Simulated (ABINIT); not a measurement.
The system is BaHg.

```xyz
2
Lattice="4.1788 0.0000 0.0000 0.0000 4.1788 0.0000 0.0000 0.0000 4.1788" Properties=species:S:1:pos:R:3 pbc="T T T"
Hg    2.0894    2.0894    2.0894
Ba    0.0000    0.0000    0.0000
```

The cell comes from a database or a generator and needn't be the stable form of this composition.

```yaml
Program: ABINIT 10.8.3 (patched build)
Task: single point
Functional: PBE
Potentials_or_basis: JTH PAW PBE v2.0
Cutoff: 517 eV
k_mesh: 7 × 7 × 7
Occupations: fermi-dirac, width 0.05 eV
Spin: no spin polarisation
```

On this cell: pressure 0.7 GPa; largest force zero by symmetry; band gap on the k mesh none (metal or under the smearing width).

The same run follows on a disturbed copy (atoms moved at random, drawn with an rms of 0.05 Å):

```
Hg Ba
1.0
     4.17876    0.00000    0.00000
     0.00000    4.17876    0.00000
     0.00000    0.00000    4.17876
Hg Ba
1 1
Direct
  0.50284 0.50147 0.49730
  0.01008 0.99186 0.99533
```

**Question.** What changes?

**Answer.** The energy (extrapolated to zero smearing) moves by +0.9 meV/atom; pressure 0.7 GPa; largest force 0.073 eV/Å; band gap on the k mesh none (metal or under the smearing width).

Forces in eV/Å, atoms in the order of the input:
```
Hg   0.044 -0.058 -0.007
Ba  -0.044  0.058  0.007
```

Caveats: this set's barium file shifts pressures by 1.5 GPa and gaps by 0.1 eV against other sets.

Of two timed runs behind this (PBE single point; inputs of 2 atoms), the shorter took 20 s of wall time and the longer 2.6 min, on one thread of Arm Neoverse V2. Launch command: `abinit run.abi > log 2>&1`. The hosts were shared with other jobs, which can slow a run.
